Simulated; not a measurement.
**CH3AlF2Si: a short trajectory**

Aim: follow CH3AlF2Si for 30 steps with a Nosé-Hoover thermostat (500 K) and see how far bonds stretch and how energy moves between motion and potential.

Program: an electronic-structure code, Gaussian basis. Level of theory: revPBE/6-31G* with D4 dispersion. These are calculated values, not measurements.

### 1 The relaxed structure

The geometry comes from an earlier relaxation with PBE0-D4 in a triple-zeta def2 set; it is a stationary point, not always the lowest conformer.

SMILES `F[Si]1(F)[CH2][AlH]1`, 8 atoms, charge 0, spin multiplicity 1.

Atoms are counted from 1 here; the program's logs count them from 0.

Bond lengths: F1–Si2 1.597 Å, Si2–F3 1.594 Å, Si2–C4 1.856 Å, Si2–Al5 2.326 Å, C4–Al5 1.982 Å, C4–H6 1.090 Å, C4–H7 1.110 Å, Al5–H8 1.583 Å. Angles: F1–Si2–F3 105.2°, F1–Si2–C4 113.0°, F1–Si2–Al5 117.6°, F3–Si2–C4 118.1°, F3–Si2–Al5 135.7°, C4–Si2–Al5 55.2°, Si2–C4–Al5 74.5°, Si2–C4–H6 128.6°, Si2–C4–H7 104.0°, Al5–C4–H6 135.5°, Al5–C4–H7 97.9°, H6–C4–H7 109.0°, Si2–Al5–C4 50.3°, Si2–Al5–H8 168.5°, C4–Al5–H8 140.6°.

As a file:

```xyz
8
CH3AlF2Si
F     0.5125   -1.2798    1.9129
Si    0.6208   -0.8798    0.3702
F     2.0731   -1.3539   -0.0842
C     0.1330    0.8809    0.0418
Al   -1.3303   -0.2227   -0.7131
H     0.1933    1.7390    0.7109
H     0.6455    1.1285   -0.9112
H    -2.7558   -0.0693   -1.3832
```

### 2 The run

Contents of in.yaml:

```yaml
crystal:
  periodic: [false, false, false]
  atoms:
    - {symbol: F, position_ang: [0.512466, -1.279793, 1.912870]}
    - {symbol: Si, position_ang: [0.620811, -0.879828, 0.370246]}
    - {symbol: F, position_ang: [2.073067, -1.353945, -0.084150]}
    - {symbol: C, position_ang: [0.132956, 0.880935, 0.041775]}
    - {symbol: Al, position_ang: [-1.330260, -0.222712, -0.713060]}
    - {symbol: H, position_ang: [0.193347, 1.738971, 0.710892]}
    - {symbol: H, position_ang: [0.645489, 1.128480, -0.911157]}
    - {symbol: H, position_ang: [-2.755776, -0.069307, -1.383216]}
basis:
  gaussian: {orbitals: "6-31G*"}
hamiltonian: {xc: {name: revPBE}, dispersion: d4}
md: {timestep: 0.5 fs, n_steps: 30, ensemble: nvt_nose_hoover, temperature: 500, initial_velocities: maxwell_boltzmann, seed: 226}
```

Launch:

```console
$ dft run in.yaml --threads 2 --pin off --events-out ev --progress --plain --max-ram 4352MiB
```

The log of the run, cut to the lines that bear on the results:

```text
Functional definition: revPBE
  name "revPBE"
  cite "Zhang & Yang, Phys. Rev. Lett. 80, 890 (1998) doi:10.1103/PhysRevLett.80.890"
  cite "Perdew, Burke & Ernzerhof, Phys. Rev. Lett. 77, 3865 (1996) doi:10.1103/PhysRevLett.77.3865"
[...]
957 factors; their error is unknown
[...]
mean field -20989.39252082 eV, -771.3459480187 hartree, gradient 3.8e-5 eV, S^2 0.000000; 0 other end points of the search recorded, 0 dependent functions left out
[...]
reference -20989.39257765 eV, -771.3459501075 hartree; 27, 27 occupied and 62, 62 virtual orbitals, 957 factors
md step     0: t =     0.00 fs  T =   500.0 K  F+E_penalty+E_count = -20989.88519443 eV  E_kin = 0.387780 eV  conserved = -20989.49741443 eV  (28 SCF iters)
[...]
md step     7: t =     3.50 fs  T =   332.9 K  F+E_penalty+E_count = -20989.75464477 eV  E_kin = 0.258197 eV  conserved = -20989.49647866 eV  (30 SCF iters, 3 dispersion substeps)
[...]
md step    14: t =     7.00 fs  T =   200.6 K  F+E_penalty+E_count = -20989.65114866 eV  E_kin = 0.155548 eV  conserved = -20989.49579622 eV  (30 SCF iters, 3 dispersion substeps)
[...]
md step    21: t =    10.50 fs  T =   388.5 K  F+E_penalty+E_count = -20989.79786096 eV  E_kin = 0.301291 eV  conserved = -20989.49728048 eV  (30 SCF iters, 3 dispersion substeps)
[...]
md step    28: t =    14.00 fs  T =   233.6 K  F+E_penalty+E_count = -20989.67584765 eV  E_kin = 0.181180 eV  conserved = -20989.49610446 eV  (31 SCF iters, 3 dispersion substeps)
[...]
md step    29: t =    14.50 fs  T =   226.9 K  F+E_penalty+E_count = -20989.67066928 eV  E_kin = 0.176008 eV  conserved = -20989.49618945 eV  (31 SCF iters, 3 dispersion substeps)
[...]
md step    30: t =    15.00 fs  T =   227.4 K  F+E_penalty+E_count = -20989.67103433 eV  E_kin = 0.176375 eV  conserved = -20989.49628339 eV  (29 SCF iters, 3 dispersion substeps)
Total energy: -20989.67109205 eV, -771.3561853228 hartree
Atom 0 at     0.478470    -1.244300     1.950384 Å, force     0.046336    -0.288750    -0.240600 eV/Å
Atom 1 at     0.603905    -0.895302     0.351110 Å, force     1.235853     0.701082     0.918071 eV/Å
Atom 2 at     2.106419    -1.390070    -0.143833 Å, force    -0.681249     0.182859     0.226280 eV/Å
Atom 3 at     0.122341     0.967236     0.105208 Å, force    -0.471460    -1.774796    -0.364667 eV/Å
Atom 4 at    -1.307641    -0.246285    -0.705070 Å, force     1.087832     0.457131     0.582957 eV/Å
Atom 5 at     0.055436     1.843910     0.757842 Å, force     0.333755     0.071044     0.001342 eV/Å
Atom 6 at     0.602378     1.126546    -0.886680 Å, force     0.175203     0.600506    -0.173390 eV/Å
Atom 7 at    -2.570554    -0.126605    -1.473355 Å, force    -1.726271     0.050924    -0.949994 eV/Å
Dipole moment:    -0.461206     0.206857    -0.286315 e Å
```

Wall time 83 s (2 threads of Intel Xeon at 2.50GHz, shared host).

### 3 The trajectory

One row in 2; energies are counted from the first frame:

| time (fs) | T (K) | potential (meV) | conserved (meV) | Al5–H8 (Å) |
| --- | --- | --- | --- | --- |
| 0.0 | 500 | 0.0 | 0.00 | 1.583 |
| 1.0 | 473 | 21.5 | 0.55 | 1.629 |
| 2.0 | 413 | 68.5 | 1.08 | 1.672 |
| 3.0 | 358 | 111.3 | 1.04 | 1.709 |
| 4.0 | 307 | 150.3 | 0.89 | 1.735 |
| 5.0 | 253 | 192.7 | 1.10 | 1.750 |
| 6.0 | 209 | 227.6 | 1.46 | 1.751 |
| 7.0 | 201 | 234.0 | 1.62 | 1.739 |
| 8.0 | 241 | 202.7 | 1.41 | 1.715 |
| 9.0 | 313 | 146.4 | 0.87 | 1.680 |
| 10.0 | 375 | 97.7 | 0.28 | 1.637 |
| 11.0 | 386 | 89.7 | 0.16 | 1.591 |
| 12.0 | 338 | 127.0 | 0.68 | 1.546 |
| 13.0 | 273 | 178.2 | 1.24 | 1.510 |
| 14.0 | 234 | 209.3 | 1.31 | 1.487 |
| 15.0 | 227 | 214.2 | 1.13 | 1.483 |

Positions (Å) and forces (eV/Å) at 15.0 fs:

```xyz
8

F     0.478   -1.244    1.950    0.046   -0.289   -0.241
Si    0.604   -0.895    0.351    1.236    0.701    0.918
F     2.106   -1.390   -0.144   -0.681    0.183    0.226
C     0.122    0.967    0.105   -0.471   -1.775   -0.365
Al   -1.308   -0.246   -0.705    1.088    0.457    0.583
H     0.055    1.844    0.758    0.334    0.071    0.001
H     0.602    1.127   -0.887    0.175    0.601   -0.173
H    -2.571   -0.127   -1.473   -1.726    0.051   -0.950
```

### 4 Outcome

| quantity | value |
| --- | --- |
| length | 30 steps of 0.5 fs |
| temperature, first and last frame | 500, 227 K |
| temperature, second half | mean 298 K, from 215 to 388 K |
| swing of the potential | 235 meV |
| largest change of the conserved energy | 1.62 meV |
| range of Al5–H8 | 1.483 to 1.752 Å |

**Reading.** The temperature starts at 500 K and ranges from 199 to 500 K; in so small a system it swings widely. The conserved energy moves by 1.62 meV, 0.7 % of the potential's swing, so the step is short enough for this stretch. Al5–H8 swings most, by 0.27 Å; no bond breaks. A run of 15 fs gives no averages.
